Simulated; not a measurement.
# Nudged elastic band run: Al$_{8}$GeH$_{4}$N$_{8}$

input.yaml

```yaml
crystal:
  lattice:
    - [6.162, 0.0, 0.0]
    - [-3.081, 5.336449, 0.0]
    - [0.0, 0.0, 17.437342]
  atoms:
    - { symbol: Al, position: [0.1666667, 0.3333333, 0.0573482] }
    - { symbol: Al, position: [0.31997149, 0.16050872, 0.20232452] }
    - { symbol: "N", position: [0.16558047, 0.33420428, 0.16654527] }
    - { symbol: "N", position: [0.11932402, 0.07642794, 0.30408503] }
    - { symbol: Al, position: [0.1666667, 0.8333333, 0.0573482] }
    - { symbol: Al, position: [0.32262526, 0.66260063, 0.20132991] }
    - { symbol: "N", position: [0.16762923, 0.83482233, 0.1653576] }
    - { symbol: "N", position: [0.13997935, 0.59829288, 0.30332453] }
    - { symbol: Al, position: [0.6666667, 0.3333333, 0.0573482] }
    - { symbol: Al, position: [0.84012988, 0.16879553, 0.20795899] }
    - { symbol: "N", position: [0.66285123, 0.33044949, 0.18214918] }
    - { symbol: "N", position: [0.96574052, 0.13933917, 0.31320643] }
    - { symbol: Al, position: [0.6666667, 0.8333333, 0.0573482] }
    - { symbol: Al, position: [0.84308735, 0.67109619, 0.20775419] }
    - { symbol: "N", position: [0.66419505, 0.83004871, 0.18018683] }
    - { symbol: "N", position: [0.98042883, 0.65224251, 0.31347352] }
    - { symbol: Ge, position: [0.54081304, 0.45039893, 0.51869214] }
    - { symbol: H, position: [0.30025053, 0.44680565, 0.49364027] }
    - { symbol: H, position: [0.54680525, 0.22461222, 0.48393181] }
    - { symbol: H, position: [0.77037291, 0.69403065, 0.49165477] }
    - { symbol: H, position: [0.54503484, 0.43487491, 0.60661621] }
basis:
  ecutwfc: 420.0
kpoints:
  mp_grid: { grid: [2, 2, 1] }
hamiltonian:
  xc: pbe
  pseudopotentials: { kind: paw, paw: { folder: soft_1 } }
scf:
  occupations: { method: gaussian, width: 0.05 }
  lower_state_search: "off"
neb:
  images: 7
  f_tol: 0.03
  initial_path: idpp
  max_iterations: 9
  constraints: [{ sites: [0, 4, 8, 12] }]
  final_atoms:
    - { symbol: Al, position: [0.16666665, 0.3333333, 0.05734819] }
    - { symbol: Al, position: [0.32847872, 0.16775287, 0.20428875] }
    - { symbol: "N", position: [0.15899864, 0.3269013, 0.16682432] }
    - { symbol: "N", position: [0.35532906, 0.27820003, 0.31126945] }
    - { symbol: Al, position: [0.16666663, 0.83333326, 0.05734819] }
    - { symbol: Al, position: [0.34576416, 0.65402883, 0.20281278] }
    - { symbol: "N", position: [0.17305602, 0.82673611, 0.18288463] }
    - { symbol: "N", position: [0.4696123, 0.52988891, 0.29484066] }
    - { symbol: Al, position: [0.66666665, 0.3333333, 0.05734819] }
    - { symbol: Al, position: [0.82880876, 0.17147375, 0.20372742] }
    - { symbol: "N", position: [0.66230125, 0.33776046, 0.1693596] }
    - { symbol: "N", position: [0.81398836, 0.18915197, 0.30996733] }
    - { symbol: Al, position: [0.66666663, 0.83333326, 0.05734819] }
    - { symbol: Al, position: [0.83209189, 0.67151819, 0.20445413] }
    - { symbol: "N", position: [0.67301956, 0.8410932, 0.16691514] }
    - { symbol: "N", position: [0.72128608, 0.64481549, 0.31145452] }
    - { symbol: Ge, position: [0.66533564, 0.33463928, 0.35871111] }
    - { symbol: H, position: [0.89468114, 1.11454888, 0.34415374] }
    - { symbol: H, position: [0.6697487, 0.32968682, 0.4470207] }
    - { symbol: H, position: [0.76316104, 0.85510398, 0.47652583] }
    - { symbol: H, position: [0.7642785, 0.88455465, 0.51842833] }
  order_check: false
```

Run as:

```bash
$ dft run input.yaml --threads 1 --pin off --max-ram 3072MiB --backend cpu --events-out ev --progress --plain --runs-dir out
```

Output, in part (warnings, iteration lines):

```
NEB end point (image 0): max|allowed force component| = 2.361e-2 eV/Å (the criterion of neb.relax_end_points is 1.000e-2)
NEB end point (image 8): max|allowed force component| = 7.274e-3 eV/Å (the criterion of neb.relax_end_points is 1.000e-2)
NEB iter   1: max|band force component| = 7.656e0 eV/Å  barrier→ = 18.2120 eV  barrier← = 20.7192 eV  Δτ_max = 0.2000 Å  (170 SCF iters)
NEB iter   2: max|band force component| = 7.230e0 eV/Å  barrier→ = 14.1660 eV  barrier← = 16.6732 eV  Δτ_max = 0.2000 Å  (107 SCF iters)
NEB iter   3: max|band force component| = 1.046e1 eV/Å  barrier→ = 10.0668 eV  barrier← = 12.5740 eV  Δτ_max = 0.1052 Å  (110 SCF iters)
NEB iter   4: max|band force component| = 6.493e0 eV/Å  barrier→ = 8.4821 eV  barrier← = 10.9893 eV  Δτ_max = 0.1046 Å  (117 SCF iters)
NEB iter   5: max|band force component| = 4.570e0 eV/Å  barrier→ = 6.3016 eV  barrier← = 8.8088 eV  Δτ_max = 0.1051 Å  (109 SCF iters)
NEB iter   6: max|band force component| = 4.284e0 eV/Å  barrier→ = 5.6202 eV  barrier← = 8.1274 eV  Δτ_max = 0.0511 Å  (107 SCF iters)
NEB iter   7: max|band force component| = 3.609e0 eV/Å  barrier→ = 5.4828 eV  barrier← = 7.9900 eV  Δτ_max = 0.0512 Å  (94 SCF iters)
NEB iter   8: max|band force component| = 3.236e0 eV/Å  barrier→ = 5.3109 eV  barrier← = 7.8182 eV  Δτ_max = 0.1053 Å  (89 SCF iters)
NEB iter   9: max|band force component| = 3.145e0 eV/Å  barrier→ = 4.8955 eV  barrier← = 7.4027 eV  Δτ_max = 0.0506 Å  (85 SCF iters)
Error: NEB band did not converge after 9 iterations: max|band force component| = 3.14e0 eV/Å (threshold 3.0e-2); raise `neb.max_iterations` in a new run, which can start from the last band evaluated (`neb.initial_path`, with `crystal.atoms` and `neb.final_atoms` set to its first and last images), …
```

It did not converge within its limit. The band didn't meet its force threshold, so its energies are provisional: the largest band force was still 3.14 eV/Å, and over the last iterations the top moved between 4.90 and 5.48 eV. Neighbouring images lie up to 1.6 Å apart, so the band is torn or far too coarse. Limits of this set-up: coarse k mesh, thin slab, slab without dipole correction, no dispersion correction for a molecule that may bind weakly, a typed lattice constant that wasn't relaxed here.

Final band (atoms are numbered from 1 in the order of the input):

```csv
image,path coordinate (Å),energy (eV),N4–N12 (Å),Ge17–H18 (Å),Ge17–H20 (Å)
0,0.00,0.00,1.20,1.53,1.53
1,1.44,0.00,1.20,1.54,1.53
2,2.88,2.13,1.20,1.51,1.56
3,4.32,2.90,1.30,1.55,2.51
4,5.96,2.38,1.35,1.52,2.92
5,7.53,4.90,1.33,2.85,3.66
6,9.03,-0.40,2.57,2.40,3.82
7,10.57,-2.47,3.12,2.41,3.88
8,12.12,-2.51,3.10,2.41,3.60
```

Time of the run: 25 min on 1 thread of Intel(R) Xeon(R) Processor @ 2.50GHz (Skylake/Cascade Lake), with other jobs on the host, peak memory 1.2 GiB.
